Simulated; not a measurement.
# SbC: one candidate of a structure search, part 3 of 3

Where does this trial cell of SbC go when cell and atoms are let free?

DFT PBE, scalar-relativistic, plane waves, PAW.

## 4. Full relaxation

The end of the coarse run is made exact in the group found at a tolerance of 0.06 Å and reduced to its primitive cell.

Contents of input.yaml:

```yaml
crystal:
  lattice:
    - [4.1636808273, 0.0, 0.0]
    - [0.0259493985, 4.5730632185, 0.0]
    - [1.5174425255, 0.7821640636, 5.3689465881]
  atoms:
    - { symbol: Sb, position: [0.426352353, 0.2497608812, 0.6982869933] }
    - { symbol: Sb, position: [0.573647647, 0.7502391188, 0.3017130067] }
    - { symbol: C, position: [0.1594657908, 0.0001311245, 0.4998437247] }
    - { symbol: C, position: [0.8405342092, 0.9998688755, 0.5001562753] }
basis:
  ecutwfc: 420
kpoints:
  mp_grid: { grid: [10, 8, 8] }
hamiltonian:
  xc: pbe
scf:
  occupations: { method: gaussian, width: 0.02 }
output:
  forces: true
  stress: true
  eigenvalues: true
relax:
  adjacent_minimum: "off"
  f_tol: 0.01
  max_steps: 80
  cell: { stress_tol: 0.05 }
```

Launch:

```console
$ dft run input.yaml --threads 1 --pin off --max-ram 2560MiB --backend cpu --events-out ev --progress --plain --runs-dir out
```

Output:

```text
Warning: RAYON_NUM_THREADS=1 ignored (pool sized by the plan → 1); use --threads N
Engine: dft, aarch64-unknown-linux-gnu
Pseudopotentials: kind: paw
Pseudopotential: Sb, paw, valence charge 15, recommended cutoff 420 eV (normal), Sb.paw
Pseudopotential: C, paw, valence charge 4, recommended cutoff 420 eV (normal), C.paw
Functional definition: PBE
  parameter kappa = 0.804
  parameter beta = 0.06672455060314922
  exchange = pbe_x(kappa = kappa, mu = beta*pi^2/3)
  correlation = pbe_c(beta = beta)
Crystal: 4 atoms, lattice volume = 102.229 Å³
Basis set: ecut = 420 eV, 1985 PW (Γ), exchange–correlation on 60×64×80 points (8 copies of the dense FFT grid, shifted against one another)
Bands: 23, of which v1, the nominal top of the filled ones, is band 19 counted from 1 (18 counted from 0)
Symmetry: 2 space group operations
Space group: P-1 (ITA 2), of the structure as read, at distance tolerance 4.7e-5 Å
k-points: 324 of 640
Non-local potential: Sb, projectors of the file, l = 0: 2, l = 1: 2, l = 2: 2, l = 3: 2
Non-local potential: C, projectors of the file, l = 0: 2, l = 1: 2, l = 2: 1
PAW form: soft (Blöchl's): semilocal exchange-correlation on the pseudo side does not see the compensation charge
PAW one-centre angular grid: Sb, 590 points (default); XC on 64 Gauss nodes
PAW one-centre angular grid: C, 110 points (default); XC on 64 Gauss nodes
Initial density: superposition of atomic densities (neutral atoms: chi_scale 0, normalization atom), corrected by the library's trained network
Initial wavefunctions: pseudopotential atomic-orbital guess
Functional: x = pbe(κ = 0.804, μ = 0.2195149727645171), c = pbe(β = 0.06672455060314922)
SCF iter   1: F=—  HF=-13467.540999 eV  |F-HF|=—  |Δ(HF+E_count)|=         —  Δρ=4.43e-3  dr2=2.63e-2  ethr=1.77e-3  ⟨swp⟩=6.6  Hψ=37543  notcnv=0
preconditioner: auto → Resta (q_TF=auto, 2.313 Å⁻¹)  ε∞=4.2  [insulator: Δε(μ)=0.445 eV  Ē_g=8.709 eV  σ=0.020 eV  W_gap=1.00  n_scr=22 (ndim 8)  ℏωp=15.6 eV  f_vac=0.122  D(μ)=0.00/eV (n_scr^D=0)  ε∞_Penn≈4.2]
SCF iter   2: F=—  HF=-13467.537606 eV  |F-HF|=—  |Δ(HF+E_count)|=   3.39e-3  Δρ=2.45e-3  dr2=8.87e-3  ethr=6.93e-5  ⟨swp⟩=2.0  Hψ=11362  notcnv=0
SCF iter   3: F=—  HF=-13467.537500 eV  |F-HF|=—  |Δ(HF+E_count)|=   1.05e-4  Δρ=7.65e-4  dr2=1.19e-3  ethr=2.33e-5  ⟨swp⟩=2.0  Hψ=11665  notcnv=0
SCF iter   4: F=—  HF=-13467.537478 eV  |F-HF|=—  |Δ(HF+E_count)|=   2.21e-5  Δρ=3.09e-4  dr2=1.39e-4  ethr=3.12e-6  ⟨swp⟩=2.3  Hψ=9998  notcnv=0
SCF iter   5: F=—  HF=-13467.537608 eV  |F-HF|=—  |Δ(HF+E_count)|=   1.30e-4  Δρ=1.30e-4  dr2=2.29e-5  ethr=3.66e-7  ⟨swp⟩=2.1  Hψ=13607  notcnv=0
SCF iter   6: F=—  HF=-13467.537632 eV  |F-HF|=—  |Δ(HF+E_count)|=   2.44e-5  Δρ=4.48e-5  dr2=2.50e-6  ethr=6.02e-8  ⟨swp⟩=3.0  Hψ=13608  notcnv=0
SCF iter   7: F=—  HF=-13467.537635 eV  |F-HF|=—  |Δ(HF+E_count)|=   2.63e-6  Δρ=9.65e-6  dr2=1.17e-7  ethr=6.59e-9  ⟨swp⟩=2.9  Hψ=13328  notcnv=0
SCF iter   8: F=-13467.537635 eV  HF=-13467.537635 eV  |F-HF|=6.24e-9  |Δ(HF+E_count)|=   2.84e-7  Δρ=2.74e-6  dr2=8.47e-9  ethr=2.63e-10  ⟨swp⟩=6.1  Hψ=32133  notcnv=0
SCF 1 converged in 8 iterations: F = -13467.537635 eV  dr2 = 8.47e-9
relax step   1: F+E_penalty+E_count = -13467.53763510 eV  Δ(F+E_penalty+E_count) = +0.000e0 eV  max|allowed force component| = 8.114e-3 eV/Å  Δτ_max = 0.0000 Å  P = +0.017 GPa  Ω = 102.229 Å³  (8 SCF iters, dr2 threshold 1.00e-7 eV, accepted)
Crystal: 4 atoms, lattice volume = 102.605 Å³
Basis set: ecut = 420 eV, 1993 PW (Γ), exchange–correlation on 60×64×80 points (8 copies of the dense FFT grid, shifted against one another)
Initial density: handed on by an earlier stage of this run
Initial wavefunctions: those handed on with the density
iter 1 solved again at ethr=5.18e-7 eV; its pass at ethr=3.10e-3 eV (dr2=1.97e-4 eV) is discarded
SCF iter   1: F=—  HF=-13467.537665 eV  |F-HF|=—  |Δ(HF+E_count)|=         —  Δρ=4.82e-4  dr2=2.31e-4  ethr=5.18e-7  ⟨swp⟩=3.0  Hψ=48493  notcnv=0
preconditioner: auto → Resta (q_TF=auto, 2.312 Å⁻¹)  ε∞=4.2  [insulator: Δε(μ)=0.412 eV  Ē_g=8.698 eV  σ=0.020 eV  W_gap=1.00  n_scr=22 (ndim 8)  ℏωp=15.6 eV  f_vac=0.120  D(μ)=0.00/eV (n_scr^D=0)  ε∞_Penn≈4.2]
SCF iter   2: F=—  HF=-13467.537631 eV  |F-HF|=—  |Δ(HF+E_count)|=   3.41e-5  Δρ=2.50e-4  dr2=4.28e-5  ethr=5.18e-7  ⟨swp⟩=2.0  Hψ=9285  notcnv=0
SCF iter   3: F=—  HF=-13467.537643 eV  |F-HF|=—  |Δ(HF+E_count)|=   1.29e-5  Δρ=7.92e-5  dr2=7.12e-6  ethr=1.13e-7  ⟨swp⟩=2.1  Hψ=9323  notcnv=0
SCF iter   4: F=—  HF=-13467.537644 eV  |F-HF|=—  |Δ(HF+E_count)|=   1.03e-6  Δρ=1.75e-5  dr2=4.96e-7  ethr=1.87e-8  ⟨swp⟩=2.1  Hψ=9425  notcnv=0
SCF iter   5: F=-13467.537645 eV  HF=-13467.537645 eV  |F-HF|=2.99e-8  |Δ(HF+E_count)|=   3.66e-7  Δρ=6.10e-6  dr2=4.95e-8  ethr=1.62e-10  ⟨swp⟩=4.2  Hψ=32607  notcnv=0
SCF 2 converged in 5 iterations: F = -13467.537645 eV  dr2 = 4.95e-8
relax step   2: F+E_penalty+E_count = -13467.53764489 eV  Δ(F+E_penalty+E_count) = -9.784e-6 eV  max|allowed force component| = 2.503e-2 eV/Å  Δτ_max = 0.0070 Å  P = -0.022 GPa  Ω = 102.605 Å³  energy of the carried Pulay correction = -3.233e-4 eV  (5 SCF iters, dr2 threshold 6.15e-8 eV, accepted)
Crystal: 4 atoms, lattice volume = 102.987 Å³
Basis set: ecut = 420 eV, 2003 PW (Γ), exchange–correlation on 60×64×80 points (8 copies of the dense FFT grid, shifted against one another)
iter 1 solved again at ethr=8.32e-7 eV; its pass at ethr=3.10e-3 eV (dr2=3.16e-4 eV) is discarded
SCF iter   1: F=—  HF=-13467.537665 eV  |F-HF|=—  |Δ(HF+E_count)|=         —  Δρ=6.25e-4  dr2=4.12e-4  ethr=8.32e-7  ⟨swp⟩=3.0  Hψ=48361  notcnv=0
preconditioner: auto → Resta (q_TF=auto, 2.311 Å⁻¹)  ε∞=4.2  [insulator: Δε(μ)=0.405 eV  Ē_g=8.705 eV  σ=0.020 eV  W_gap=1.00  n_scr=22 (ndim 8)  ℏωp=15.5 eV  f_vac=0.124  D(μ)=0.00/eV (n_scr^D=0)  ε∞_Penn≈4.2]
SCF iter   2: F=—  HF=-13467.537594 eV  |F-HF|=—  |Δ(HF+E_count)|=   7.09e-5  Δρ=3.42e-4  dr2=8.31e-5  ethr=8.32e-7  ⟨swp⟩=2.1  Hψ=9325  notcnv=0
SCF iter   3: F=—  HF=-13467.537598 eV  |F-HF|=—  |Δ(HF+E_count)|=   4.81e-6  Δρ=9.57e-5  dr2=1.18e-5  ethr=2.19e-7  ⟨swp⟩=2.4  Hψ=9935  notcnv=0
SCF iter   4: F=—  HF=-13467.537598 eV  |F-HF|=—  |Δ(HF+E_count)|=   1.67e-7  Δρ=2.11e-5  dr2=6.91e-7  ethr=3.09e-8  ⟨swp⟩=2.0  Hψ=9524  notcnv=0
SCF iter   5: F=—  HF=-13467.537599 eV  |F-HF|=—  |Δ(HF+E_count)|=   4.62e-7  Δρ=7.23e-6  dr2=7.01e-8  ethr=1.82e-9  ⟨swp⟩=2.0  Hψ=10123  notcnv=0
SCF iter   6: F=-13467.537599 eV  HF=-13467.537599 eV  |F-HF|=4.18e-9  |Δ(HF+E_count)|=   5.65e-8  Δρ=2.13e-6  dr2=5.94e-9  ethr=1.11e-10  ⟨swp⟩=5.6  Hψ=28977  notcnv=0
SCF 3 converged in 6 iterations: F = -13467.537599 eV  dr2 = 5.94e-9
relax step   3: F+E_penalty+E_count = -13467.53759884 eV  Δ(F+E_penalty+E_count) = +4.604e-5 eV  max|allowed force component| = 1.176e-2 eV/Å  Δτ_max = 0.0096 Å  P = +0.036 GPa  Ω = 102.987 Å³  energy of the carried Pulay correction = -6.425e-4 eV  (6 SCF iters, dr2 threshold 4.24e-8 eV, accepted)
Crystal: 4 atoms, lattice volume = 102.938 Å³
Basis set: ecut = 420 eV, 2005 PW (Γ), exchange–correlation on 60×64×80 points (8 copies of the dense FFT grid, shifted against one another)
iter 1 solved again at ethr=8.36e-8 eV; its pass at ethr=3.10e-3 eV (dr2=3.18e-5 eV) is discarded
SCF iter   1: F=—  HF=-13467.537703 eV  |F-HF|=—  |Δ(HF+E_count)|=         —  Δρ=1.79e-4  dr2=3.04e-5  ethr=8.36e-8  ⟨swp⟩=3.0  Hψ=47757  notcnv=0
preconditioner: auto → Resta (q_TF=auto, 2.311 Å⁻¹)  ε∞=4.2  [insulator: Δε(μ)=0.407 eV  Ē_g=8.708 eV  σ=0.020 eV  W_gap=1.00  n_scr=22 (ndim 8)  ℏωp=15.5 eV  f_vac=0.124  D(μ)=0.00/eV (n_scr^D=0)  ε∞_Penn≈4.2]
SCF iter   2: F=—  HF=-13467.537713 eV  |F-HF|=—  |Δ(HF+E_count)|=   1.01e-5  Δρ=8.71e-5  dr2=6.18e-6  ethr=7.99e-8  ⟨swp⟩=3.0  Hψ=13693  notcnv=0
SCF iter   3: F=—  HF=-13467.537711 eV  |F-HF|=—  |Δ(HF+E_count)|=   1.77e-6  Δρ=2.32e-5  dr2=6.69e-7  ethr=1.63e-8  ⟨swp⟩=2.9  Hψ=10154  notcnv=0
SCF iter   4: F=—  HF=-13467.537711 eV  |F-HF|=—  |Δ(HF+E_count)|=   6.28e-8  Δρ=5.98e-6  dr2=6.24e-8  ethr=1.76e-9  ⟨swp⟩=2.0  Hψ=9213  notcnv=0
SCF iter   5: F=-13467.537711 eV  HF=-13467.537711 eV  |F-HF|=7.58e-9  |Δ(HF+E_count)|=   2.03e-8  Δρ=2.45e-6  dr2=9.42e-9  ethr=4.44e-11  ⟨swp⟩=5.0  Hψ=26660  notcnv=0
SCF 4 converged in 5 iterations: F = -13467.537711 eV  dr2 = 9.42e-9
relax step   4: F+E_penalty+E_count = -13467.53771117 eV  Δ(F+E_penalty+E_count) = -1.123e-4 eV  max|allowed force component| = 1.181e-2 eV/Å  Δτ_max = 0.0031 Å  P = +0.042 GPa  Ω = 102.938 Å³  energy of the carried Pulay correction = -6.067e-4 eV  (5 SCF iters, dr2 threshold 1.69e-8 eV, accepted)
Crystal: 4 atoms, lattice volume = 102.926 Å³
iter 1 solved again at ethr=1.00e-6 eV; its pass at ethr=3.10e-3 eV (dr2=3.81e-4 eV) is discarded
SCF iter   1: F=—  HF=-13467.537863 eV  |F-HF|=—  |Δ(HF+E_count)|=         —  Δρ=5.99e-4  dr2=3.30e-4  ethr=1.00e-6  ⟨swp⟩=3.1  Hψ=50707  notcnv=0
preconditioner: auto → Resta (q_TF=auto, 2.311 Å⁻¹)  ε∞=4.2  [insulator: Δε(μ)=0.415 eV  Ē_g=8.706 eV  σ=0.020 eV  W_gap=1.00  n_scr=22 (ndim 8)  ℏωp=15.5 eV  f_vac=0.125  D(μ)=0.00/eV (n_scr^D=0)  ε∞_Penn≈4.2]
SCF iter   2: F=—  HF=-13467.537822 eV  |F-HF|=—  |Δ(HF+E_count)|=   4.15e-5  Δρ=3.09e-4  dr2=8.23e-5  ethr=8.68e-7  ⟨swp⟩=2.1  Hψ=13614  notcnv=0
SCF iter   3: F=—  HF=-13467.537832 eV  |F-HF|=—  |Δ(HF+E_count)|=   1.00e-5  Δρ=5.56e-5  dr2=4.57e-6  ethr=2.16e-7  ⟨swp⟩=2.9  Hψ=10089  notcnv=0
SCF iter   4: F=—  HF=-13467.537833 eV  |F-HF|=—  |Δ(HF+E_count)|=   7.11e-7  Δρ=1.48e-5  dr2=3.63e-7  ethr=1.20e-8  ⟨swp⟩=2.3  Hψ=10299  notcnv=0
SCF iter   5: F=—  HF=-13467.537833 eV  |F-HF|=—  |Δ(HF+E_count)|=   3.00e-7  Δρ=5.10e-6  dr2=4.02e-8  ethr=9.55e-10  ⟨swp⟩=2.1  Hψ=10276  notcnv=0
SCF iter   6: F=-13467.537833 eV  HF=-13467.537833 eV  |F-HF|=5.33e-9  |Δ(HF+E_count)|=   3.31e-8  Δρ=2.69e-6  dr2=1.39e-8  ethr=5.43e-11  ⟨swp⟩=5.0  Hψ=26746  notcnv=0
SCF 5 converged in 6 iterations: F = -13467.537833 eV  dr2 = 1.39e-8
relax step   5: F+E_penalty+E_count = -13467.53783291 eV  Δ(F+E_penalty+E_count) = -1.217e-4 eV  max|allowed force component| = 1.164e-2 eV/Å  Δτ_max = 0.0103 Å  P = +0.005 GPa  Ω = 102.926 Å³  energy of the carried Pulay correction = -6.126e-4 eV  (6 SCF iters, dr2 threshold 2.06e-8 eV, accepted)
Crystal: 4 atoms, lattice volume = 103.084 Å³
Basis set: ecut = 420 eV, 2013 PW (Γ), exchange–correlation on 60×64×80 points (8 copies of the dense FFT grid, shifted against one another)
iter 1 solved again at ethr=7.46e-8 eV; its pass at ethr=3.10e-3 eV (dr2=2.83e-5 eV) is discarded
SCF iter   1: F=—  HF=-13467.537721 eV  |F-HF|=—  |Δ(HF+E_count)|=         —  Δρ=1.23e-4  dr2=2.88e-5  ethr=7.46e-8  ⟨swp⟩=3.0  Hψ=46399  notcnv=0
preconditioner: auto → Resta (q_TF=auto, 2.310 Å⁻¹)  ε∞=4.2  [insulator: Δε(μ)=0.419 eV  Ē_g=8.704 eV  σ=0.020 eV  W_gap=1.00  n_scr=22 (ndim 8)  ℏωp=15.5 eV  f_vac=0.127  D(μ)=0.00/eV (n_scr^D=0)  ε∞_Penn≈4.2]
SCF iter   2: F=—  HF=-13467.537730 eV  |F-HF|=—  |Δ(HF+E_count)|=   9.49e-6  Δρ=5.19e-5  dr2=1.76e-6  ethr=7.46e-8  ⟨swp⟩=2.0  Hψ=9458  notcnv=0
SCF iter   3: F=—  HF=-13467.537728 eV  |F-HF|=—  |Δ(HF+E_count)|=   1.74e-6  Δρ=2.60e-5  dr2=5.26e-7  ethr=4.62e-9  ⟨swp⟩=1.9  Hψ=8159  notcnv=0
SCF iter   4: F=—  HF=-13467.537729 eV  |F-HF|=—  |Δ(HF+E_count)|=   1.59e-7  Δρ=3.77e-6  dr2=2.49e-8  ethr=1.39e-9  ⟨swp⟩=2.0  Hψ=9389  notcnv=0
SCF iter   5: F=-13467.537729 eV  HF=-13467.537729 eV  |F-HF|=4.67e-10  |Δ(HF+E_count)|=   1.83e-8  Δρ=1.61e-6  dr2=3.15e-9  ethr=2.23e-11  ⟨swp⟩=6.1  Hψ=30813  notcnv=0
SCF 6 converged in 5 iterations: F = -13467.537729 eV  dr2 = 3.15e-9
relax step   6: F+E_penalty+E_count = -13467.53772853 eV  Δ(F+E_penalty+E_count) = +1.044e-4 eV  max|allowed force component| = 4.354e-3 eV/Å  Δτ_max = 0.0015 Å  P = -0.007 GPa  Ω = 103.084 Å³  energy of the carried Pulay correction = -7.364e-4 eV  (5 SCF iters, dr2 threshold 8.47e-9 eV, accepted)
Initial wavefunctions: pseudopotential atomic-orbital guess (no wavefunctions were taken with the density)
iter 1 solved again at ethr=4.57e-7 eV; its pass at ethr=3.10e-3 eV (dr2=1.74e-4 eV) is discarded
SCF iter   1: F=—  HF=-13467.538588 eV  |F-HF|=—  |Δ(HF+E_count)|=         —  Δρ=4.49e-5  dr2=2.79e-7  ethr=4.57e-7  ⟨swp⟩=3.0  Hψ=55327  notcnv=0
eigensolver tolerance schedule: the retry pair's looser diagonalisation over-reported the residual by 621.34 of it (diagonalisation noise at 0.10 of the residual, at the tolerance the schedule requests for it); recorded, not acted on — ethr = c·dr2/N_el stays at c = 1.0e-1
preconditioner: auto → Resta (q_TF=auto, 2.310 Å⁻¹)  ε∞=4.2  [insulator: Δε(μ)=0.419 eV  Ē_g=8.705 eV  σ=0.020 eV  W_gap=1.00  n_scr=22 (ndim 8)  ℏωp=15.5 eV  f_vac=0.126  D(μ)=0.00/eV (n_scr^D=0)  ε∞_Penn≈4.2]
SCF iter   2: F=—  HF=-13467.538603 eV  |F-HF|=—  |Δ(HF+E_count)|=   1.53e-5  Δρ=2.38e-5  dr2=6.70e-8  ethr=7.35e-10  ⟨swp⟩=3.0  Hψ=15256  notcnv=0
SCF iter   3: F=—  HF=-13467.538604 eV  |F-HF|=—  |Δ(HF+E_count)|=   5.46e-7  Δρ=2.58e-6  dr2=1.99e-9  ethr=1.76e-10  ⟨swp⟩=2.0  Hψ=10368  notcnv=0
SCF iter   4: F=—  HF=-13467.538604 eV  |F-HF|=—  |Δ(HF+E_count)|=   5.32e-9  Δρ=3.69e-7  dr2=1.19e-10  ethr=5.24e-12  ⟨swp⟩=2.9  Hψ=14648  notcnv=0
SCF iter   5: F=-13467.538604 eV  HF=-13467.538604 eV  |F-HF|=5.46e-12  |Δ(HF+E_count)|=  1.40e-10  Δρ=1.38e-7  dr2=2.89e-11  ethr=1.00e-12  ⟨swp⟩=5.2  Hψ=27564  notcnv=0
SCF 7 converged in 5 iterations: F = -13467.538604 eV  dr2 = 2.89e-11
relax step   7: F+E_penalty+E_count = -13467.53860358 eV  Δ(F+E_penalty+E_count) = -8.750e-4 eV  max|allowed force component| = 4.387e-3 eV/Å  Δτ_max = 0.0000 Å  P = +0.001 GPa  Ω = 103.084 Å³  stress off target by 1.68e-2 GPa  SCF on the basis re-selected at this cell (its energy is not comparable with the rows above)  (5 SCF iters)
basis re-selected at this cell: Δ(F+E_penalty+E_count) = -8.750e-4 eV, ΔP = +0.008 GPa vs the last step (what re-selecting the basis moved, of the pressure what is left beyond the Pulay correction that the steps carried, after the strain that the cell walked since its last selection, with what the two solves' SCF thresholds leave and, on support functions, any second-order correction that the steps lacked; it is no measure of the basis error at this ecutwfc). This SCF's stress stands 1.68e-2 GPa from its target on what of the cell is left free (relax.cell.stress_tol is 5.00e-2 GPa) and its largest allowed force component is 4.39e-3 eV/Å (relax.f_tol is 1.00e-2 eV/Å): within both
SCF converged after 5 iterations
Free energy (F): -13467.538604 eV
Harris-Foulkes:  -13467.538604 eV  (|F-HF|=5.46e-12)
Internal energy: -13467.538604 eV  (E = F + TS)
E sigma→0 (E₀):  -13467.538604 eV
Fermi energy:    6.096893 eV
--- Per-component energies (eV) ---
  E_band       = -466.498988
  E_kinetic    = 587.882011
  E_local      = -4377.442735  (includes V_loc(G=0)·N_el)
  E_nonlocal   = 780.510750
  E_hartree    = 1926.966546
  E_xc         = -370.005201
  E_vxc        = -307.396908  (∫ρ·V_xc dr)
  E_paw        = -9350.062524  (= ΣΔE_a)
  E_vpaw       = -1003.985256  (= ΣTr[D̂ρ^β])
  E_aug_tail   = 0.000011  (compensation charges beyond the density's cutoff)
  E_ewald      = -2665.387462
  E_smearing   = -0.000000  (= −TS)
  E_closure    = -0.000000  (closes the sum)
  Σ components = -13467.538604   (vs F -13467.538604, Δ=0.00e0)
--- Forces (eV/Å), atoms counted from 1 ---
  atom   1  Sb    -0.00018957    -0.00120513    -0.00373998
  atom   2  Sb     0.00018957     0.00120513     0.00373998
  atom   3  C     -0.00376332     0.00438730    -0.00310537
  atom   4  C      0.00376332    -0.00438730     0.00310537
  max |Σ_I F_I| component: 0.00e0 eV/Å
--- Stress (GPa, compression-positive) ---
       -0.006234      -0.003800       0.001011
       -0.003800      -0.000598       0.011495
        0.001011       0.011495       0.009131
  P = ⅓ Tr σ = 0.0008 GPa (0.008 kbar)
--- Band table (eV; the first three rows and the last of 324) ---
  k-point 0: bands = ["-23.2003", "-23.1574", "-23.1189", "-23.1163", "-23.0958", "-23.0834", "-23.0578", "-23.0491", "-23.0006", "-22.9829", "-9.2056", "-4.0987", "-2.8735", "-1.0011", "0.9731", "2.0142", "3.1222", "3.4645", "4.8167", "8.6738", "8.9390", "8.9741", "9.8952"]
  k-point 1: bands = ["-23.2001", "-23.1575", "-23.1188", "-23.1163", "-23.0956", "-23.0835", "-23.0577", "-23.0491", "-23.0007", "-22.9832", "-9.2002", "-4.0857", "-2.9377", "-1.0044", "0.9954", "1.9261", "3.2072", "3.6211", "4.8373", "8.6207", "8.7721", "9.0127", "9.8284"]
  k-point 2: bands = ["-23.1998", "-23.1579", "-23.1186", "-23.1160", "-23.0952", "-23.0838", "-23.0572", "-23.0492", "-23.0008", "-22.9839", "-9.1870", "-4.0484", "-3.0940", "-1.0122", "1.0580", "1.7610", "3.2746", "4.1168", "4.8893", "8.4642", "8.5838", "9.0249", "9.2685"]
  k-point 323: bands = ["-23.1922", "-23.1557", "-23.1361", "-23.1158", "-23.0693", "-23.0681", "-23.0490", "-23.0385", "-23.0262", "-23.0064", "-8.1982", "-5.6153", "-3.7680", "0.0896", "1.2963", "2.3327", "2.6441", "2.7012", "5.8879", "7.1192", "7.5205", "8.9051", "9.6914"]
--- Relaxed structure (6 steps of the walk, 6 accepted, 1 SCFs on fresh bases) ---
  F+E_penalty+E_count = -13467.53860358 eV   max|allowed force component| = 4.387e-3 eV/Å   (the final SCF, on the basis selected at the relaxed cell)
  cell:  # Å, volume = 103.0840 Å³
    - [4.158927428141633, -0.004045322794296901, -0.007195045950685883]
    - [0.02147670582758277, 4.596866994701069, 0.04917457476088695]
    - [1.5056724269790525, 0.8425508291932062, 5.398382256477788]
  atoms:
    - { symbol: Sb, position: [0.42834930204583344, 0.24455657690221275, 0.69679481463432] }
    - { symbol: Sb, position: [0.5716506979541667, 0.7554434230977872, 0.3032051853656799] }
    - { symbol: C, position: [0.1596093261376568, -8.672999528167025e-5, 0.4999478213219712] }
    - { symbol: C, position: [0.8403906738623437, 1.000086729995282, 0.5000521786780286] }
```

Wall time 5.2 min (1 thread of Arm Neoverse V1, shared host); peak memory 0.81 GiB.

The steps of the relaxation:

| step | energy from step 1 (eV/cell) | largest force component (eV/Å) | pressure (GPa) | volume (Å³) |
| --- | --- | --- | --- | --- |
| 1 | 0.0000 | 0.0081 | 0.02 | 102.23 |
| 2 | 0.0000 | 0.0250 | -0.02 | 102.60 |
| 3 | 0.0000 | 0.0118 | 0.04 | 102.99 |
| 4 | -0.0001 | 0.0118 | 0.04 | 102.94 |
| 5 | -0.0002 | 0.0116 | 0.01 | 102.93 |
| 6 | -0.0001 | 0.0044 | -0.01 | 103.08 |
| 7 | -0.0010 | 0.0044 | 0.00 | 103.08 |

Step 1 is the start. Step 7 repeats the geometry before it on a plane-wave basis chosen anew for that cell, so its energy need not be comparable with the rows above.

|  | before | after | change |
| --- | --- | --- | --- |
| a (Å) | 4.164 | 4.159 | -0.1 % |
| b (Å) | 4.573 | 4.597 | +0.5 % |
| c (Å) | 5.634 | 5.667 | +0.6 % |
| α (°) | 81.93 | 80.79 | -1.4 % |
| β (°) | 74.37 | 74.70 | +0.4 % |
| γ (°) | 89.67 | 89.79 | +0.1 % |
| volume (Å³/atom) | 25.56 | 25.77 | +0.8 % |
| shortest distance (Å) | 1.327 | 1.327 | 0.0 % |
| space group (0.01 Å) | P-1 | P-1 | same |

Forces and stress were held to the start's 2 operations: a distortion of lower symmetry was not tested.

## 5. Changed: dr2_threshold 1.0e-11

Contents of input.yaml:

```yaml
crystal:
  lattice:
    - [4.1589274281, -0.0040453228, -0.007195046]
    - [0.0214767058, 4.5968669947, 0.0491745748]
    - [1.505672427, 0.8425508292, 5.3983822565]
  atoms:
    - { symbol: Sb, position: [0.428349302, 0.2445565769, 0.6967948146] }
    - { symbol: Sb, position: [0.571650698, 0.7554434231, 0.3032051854] }
    - { symbol: C, position: [0.1596093261, -8.673e-05, 0.4999478213] }
    - { symbol: C, position: [0.8403906739, 1.00008673, 0.5000521787] }
basis:
  ecutwfc: 420
kpoints:
  mp_grid: { grid: [10, 8, 8] }
hamiltonian:
  xc: pbe
scf:
  occupations: { method: gaussian, width: 0.02 }
  convergence: { dr2_threshold: 1.0e-11 }
output:
  forces: true
  eigenvalues: true
  stress: true
```

Launch:

```console
$ dft run input.yaml --threads 1 --pin off --max-ram 2560MiB --backend cpu --events-out ev --progress --plain --runs-dir out
```

Output, cut to the lines that bear on the results:

```text
Warning: RAYON_NUM_THREADS=1 ignored (pool sized by the plan → 1); use --threads N
[...]
[... 4 set-up lines as earlier in the session ...]
[...]
Crystal: 4 atoms, lattice volume = 103.084 Å³
[...]
  atom   1  Sb    -0.00018943    -0.00120306    -0.00373975
  atom   2  Sb     0.00018943     0.00120306     0.00373975
  atom   3  C     -0.00376093     0.00438730    -0.00310543
  atom   4  C      0.00376093    -0.00438730     0.00310543
[...]
--- Stress (GPa, compression-positive) ---
       -0.006221      -0.003800       0.001011
       -0.003800      -0.000592       0.011499
        0.001011       0.011499       0.009138
  P = ⅓ Tr σ = 0.0008 GPa (0.008 kbar)
--- Band table (eV; the first three rows and the last of 324) ---
[... band rows left out ...]
[...]
```

Run time: 56 s. Hardware: 1 thread of Arm Neoverse V1, shared host; peak memory 0.75 GiB.

| run | ending | energy change | pressure (GPa) | gap (eV) | force (eV/Å) | cycles | time |
| --- | --- | --- | --- | --- | --- | --- | --- |
| step 4 | converged | 0 | 0.0 | 0.42 | 0.01 | - | 5.2 min |
| variant | converged | 0.0 meV/atom | 0.0 | 0.42 | 0.01 | 11 | 56 s |

The changed convergence setting doesn't alter the result here (within 0.5 meV/atom).

## 6. What came out

The summary covers parts 1 to 3. Changes of volume or cell count from the first structure of part 1.

| quantity | value |
| --- | --- |
| symmetry at the end (tolerance 0.02 Å) | space group P-1 (No. 2) |
| conventional cell | a = 4.159 Å, b = 4.597 Å, c = 5.667 Å, α = 80.79°, β = 74.70°, γ = 89.79° |
| volume | 25.77 Å³/atom |
| energy over the elements | +0.83 eV/atom |
| gap on the mesh | 0.42 eV |

**Reading.** The symmetry goes from space group P1 (No. 1) to space group P-1 (No. 2), and the volume per atom grows by 154.1 % from the first guess. The formation energy is positive, so the separate elements lie lower. No finished test with a distortion of lower symmetry is shown, so the end may be a saddle point. Spin-orbit coupling is left out, which matters for the bands of Sb. Where a structure here is layered, its layers are held mostly by dispersion, which this level lacks, so their spacing and the stiffness across them are unreliable there.
